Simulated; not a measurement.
# CH6F2GeOSi: a spread of methods and bases, part 2 of 2

Gaussian basis; the settings change from run to run. Earlier steps stand in the parts before.

### 9 B3LYP/x2c-TZVPPall

This run has charge +1, multiplicity 2, atoms shaken by 0.03 Å.

Input file in.yaml:

```yaml
crystal:
  periodic: [false, false, false]
  atoms:
    - {symbol: C, position_ang: [-0.826636, -2.199292, 0.391894]}
    - {symbol: O, position_ang: [-0.646327, -0.777639, 0.055806]}
    - {symbol: Si, position_ang: [0.635692, 0.099226, 0.083517]}
    - {symbol: F, position_ang: [1.692541, -0.561748, -0.897255]}
    - {symbol: F, position_ang: [1.390346, 0.038005, 1.463630]}
    - {symbol: Ge, position_ang: [0.178712, 2.369314, -0.508160]}
    - {symbol: H, position_ang: [-0.433169, -2.340376, 1.386957]}
    - {symbol: H, position_ang: [-0.208264, -2.742400, -0.381026]}
    - {symbol: H, position_ang: [-1.899210, -2.456843, 0.310583]}
    - {symbol: H, position_ang: [-0.527313, 2.341605, -1.841959]}
    - {symbol: H, position_ang: [1.412084, 3.186962, -0.534633]}
    - {symbol: H, position_ang: [-0.798049, 2.889078, 0.536787]}
basis:
  gaussian: {orbitals: x2c-TZVPPall}
total_charge: 1
magnetization: {spin_polarized: true, initial_magnetization: 1}
hamiltonian: {xc: {name: B3LYP}}
```

Run with:

```console
$ dft run in.yaml --threads 4 --pin off --events-out ev --progress --plain --max-ram 11315MiB
```

What it wrote:

```text
Functional definition: B3LYP
  name "B3LYP"
  cite "Stephens, Devlin, Chabalowski & Frisch, J. Phys. Chem. 98, 11623 (1994) doi:10.1021/j100096a001"
  cite "Becke, Phys. Rev. A 38, 3098 (1988) doi:10.1103/PhysRevA.38.3098"
  cite "Lee, Yang & Parr, Phys. Rev. B 37, 785 (1988) doi:10.1103/PhysRevB.37.785"
  cite "Vosko, Wilk & Nusair, Can. J. Phys. 58, 1200 (1980) doi:10.1139/p80-159"
  parameter a0 = 0.2
  parameter ax = 0.72
  parameter ac = 0.81
  exchange = (1 - a0 - ax)*slater_x + ax*b88_x + a0*exact_x
  correlation = (1 - ac)*vwn_rpa_c + ac*lyp_c
1716 factors; their error is unknown
mean field evaluation 1: about -73609.9232 eV, gradient 7.4e1 eV
mean field evaluation 2: about -73485.4467 eV, gradient 1.7e2 eV
mean field evaluation 4: about -73621.7903 eV, gradient 3.7e1 eV
mean field evaluation 8: about -73627.9845 eV, gradient 7.1e-1 eV
mean field evaluation 16: about -73628.1239 eV, gradient 3.1e-2 eV
mean field evaluation 32: about -73628.1239 eV, gradient 3.4e-5 eV
mean field -73628.12390320 eV, -2705.7836465077 hartree, gradient 1.6e-5 eV, S^2 0.753132; 6 other end points of the search recorded, 0 dependent functions left out
reference -73628.12420478 eV, -2705.7836575905 hartree; 42, 41 occupied and 256, 257 virtual orbitals, 1716 factors
Total energy: -73628.12420478 eV, -2705.7836575905 hartree
Relativity: scalar
```

Wall time 37 s (4 threads of Arm Neoverse V1, shared host); peak memory 1.5 GiB.

⟨S²⟩ 0.753.

### 10 wB97/6-31G*

Set apart from the defaults: relativity set to none, the search for lower states set to off.

Input file in.yaml:

```yaml
crystal:
  periodic: [false, false, false]
  atoms:
    - {symbol: C, position_ang: [-0.783059, -2.159008, 0.379255]}
    - {symbol: O, position_ang: [-0.668915, -0.776291, 0.090768]}
    - {symbol: Si, position_ang: [0.679908, 0.108009, 0.055413]}
    - {symbol: F, position_ang: [1.712906, -0.512859, -0.985951]}
    - {symbol: F, position_ang: [1.429755, 0.015470, 1.457634]}
    - {symbol: Ge, position_ang: [0.136050, 2.341258, -0.490971]}
    - {symbol: H, position_ang: [-0.412559, -2.380421, 1.383610]}
    - {symbol: H, position_ang: [-0.227241, -2.756498, -0.348104]}
    - {symbol: H, position_ang: [-1.838437, -2.425758, 0.324314]}
    - {symbol: H, position_ang: [-0.538738, 2.385185, -1.868108]}
    - {symbol: H, position_ang: [1.410719, 3.195064, -0.526117]}
    - {symbol: H, position_ang: [-0.823590, 2.910451, 0.562057]}
basis:
  gaussian: {orbitals: "6-31G*"}
hamiltonian: {xc: {name: wB97}, pseudopotentials: {relativity: none}}
scf: {lower_state_search: off}
output: {forces: true}
```

Same command.

What it wrote:

```text
Functional definition: wB97
  name "wB97"
  cite "Chai & Head-Gordon, J. Chem. Phys. 128, 084106 (2008) doi:10.1063/1.2834918"
  cite "Becke, J. Chem. Phys. 107, 8554 (1997) doi:10.1063/1.475007"
  parameter omega = 0.4/bohr
  parameter cx1 = 1.13116
  parameter cx2 = -2.74915
  parameter cx3 = 12.0900
  parameter cx4 = -5.71642
  parameter css1 = -2.55352
  parameter css2 = 11.8926
  parameter css3 = -26.9452
  parameter css4 = 17.0927
  parameter cos1 = 3.99051
  parameter cos2 = -17.0066
  parameter cos3 = 1.07292
  parameter cos4 = 8.88211
  # The coefficients of nought are those of the uniform gas.
  exchange = spin_sum(e_x_unif_sr(omega)*poly(b97_u_x, 1, cx1, cx2, cx3, cx4)) + exact_x_lr(omega)
  correlation = spin_sum(e_c_pw_same_spin*poly(b97_u_same, 1, css1, css2, css3, css4))
      + integral(e_c_pw_opposite_spin*poly(b97_u_opposite, 1, cos1, cos2, cos3, cos4))
these checks for a lower state are left out or cut short: stability, starts, cluster_reference, orbital_swaps, neighbouring_geometries, increment
1391 factors; their error is unknown
454 factors; integrals over basis functions are off by at most 1.2e-5 eV
mean field evaluation 1: about -73005.8886 eV, gradient 5.2e1 eV
mean field evaluation 2: about -73006.4235 eV, gradient 5.3e1 eV
mean field evaluation 4: about -73010.3159 eV, gradient 1.1e0 eV
mean field evaluation 8: about -73010.2372 eV, gradient 3.9e-2 eV
mean field evaluation 16: about -73010.2373 eV, gradient 8.2e-6 eV
mean field -73010.23725319 eV, -2683.0767309386 hartree, gradient 1.1e-6 eV, S^2 0.000000; 0 other end points of the search recorded, 0 dependent functions left out
the calculation of the forces begins
reference -73010.23724094 eV, -2683.0767304883 hartree; 42, 42 occupied and 84, 84 virtual orbitals, 1391 factors
Total energy: -73010.23724094 eV, -2683.0767304883 hartree
Atom 0 at    -0.783059    -2.159008     0.379255 Å, force     0.026788    -0.059143     0.015571 eV/Å
Atom 1 at    -0.668915    -0.776291     0.090768 Å, force    -0.631110    -0.078902    -0.056103 eV/Å
Atom 2 at     0.679908     0.108009     0.055413 Å, force    -0.137607     0.678448    -0.162527 eV/Å
Atom 3 at     1.712906    -0.512859    -0.985951 Å, force     0.423241    -0.253918    -0.480502 eV/Å
Atom 4 at     1.429755     0.015470     1.457634 Å, force     0.295087    -0.015448     0.621492 eV/Å
Atom 5 at     0.136050     2.341258    -0.490971 Å, force     0.014970    -0.165738     0.037689 eV/Å
Atom 6 at    -0.412559    -2.380421     1.383610 Å, force     0.061642    -0.012183     0.143374 eV/Å
Atom 7 at    -0.227241    -2.756498    -0.348104 Å, force     0.088597    -0.067591    -0.109342 eV/Å
Atom 8 at    -1.838437    -2.425758     0.324314 Å, force    -0.140768    -0.044685    -0.005483 eV/Å
Atom 9 at    -0.538738     2.385185    -1.868108 Å, force     0.005367     0.009958     0.011987 eV/Å
Atom 10 at     1.410719     3.195064    -0.526117 Å, force    -0.014623     0.004689    -0.002769 eV/Å
Atom 11 at    -0.823590     2.910451     0.562057 Å, force     0.008415     0.004515    -0.013387 eV/Å
Dipole moment:    -0.240346    -0.140158     0.003132 e Å
Checks for a lower state left out: stability, starts, cluster_reference, orbital_swaps, neighbouring_geometries, increment
```

It took 3.1 s on 4 threads of Arm Neoverse V1, shared host.

Largest force 0.711 eV/Å, dipole 1.34 D.

### 11 The runs in one table

```tsv
level	charge	multiplicity	geometry	functions	energy (eV)	time
PBE0/aug-cc-pVDZ	0	1	relaxed	209	-72996.597	8 s
r2SCAN0/def2-SVP	0	1	relaxed	136	-72992.958	1.5 s
B3LYP5/def2-TZVPP	0	1	relaxed	298	-73013.599	4.9 s
BHLYP/def2-SVPD	0	1	relaxed	199	-72995.789	4.3 s
LC-wPBE/6-31G*	0	1	shaken, point charge	126	-73476.568	2.2 s
rPW86-PBE/def2-mTZVP	0	1	relaxed	157	-73055.789	8.5 s
B97M-V/aug-cc-pVTZ	1	2	relaxed	431	-72995.257	4.2 min
B3LYP/x2c-TZVPPall	1	2	shaken	298	-73628.124	37 s
wB97/6-31G*	0	1	relaxed	126	-73010.237	3.1 s
```

### 12 Summary of results

This closing draws on all 2 parts.

| quantity | value |
| --- | --- |
| runs | 9 |
| quickest | r2SCAN0/def2-SVP, 1.5 s |
| slowest | B97M-V/aug-cc-pVTZ, 4.2 min |
| spread of total energies, same state and geometry | 62.8 eV |
| dipole, same state and geometry | 1.34 to 1.48 D |

What this shows: B97M-V/aug-cc-pVTZ took 168 times as long as r2SCAN0/def2-SVP. The jobs differ in tasks and options as well as level. The totals spread over 63 eV; they can't be compared across methods or bases. At the PBE0-D4/def2-TZVP geometry and in the same state, the sound runs without point charges leave forces up to 1.60 eV/Å (PBE0/aug-cc-pVDZ). At that geometry and state the dipole changes by 11 % between the lowest and highest value.
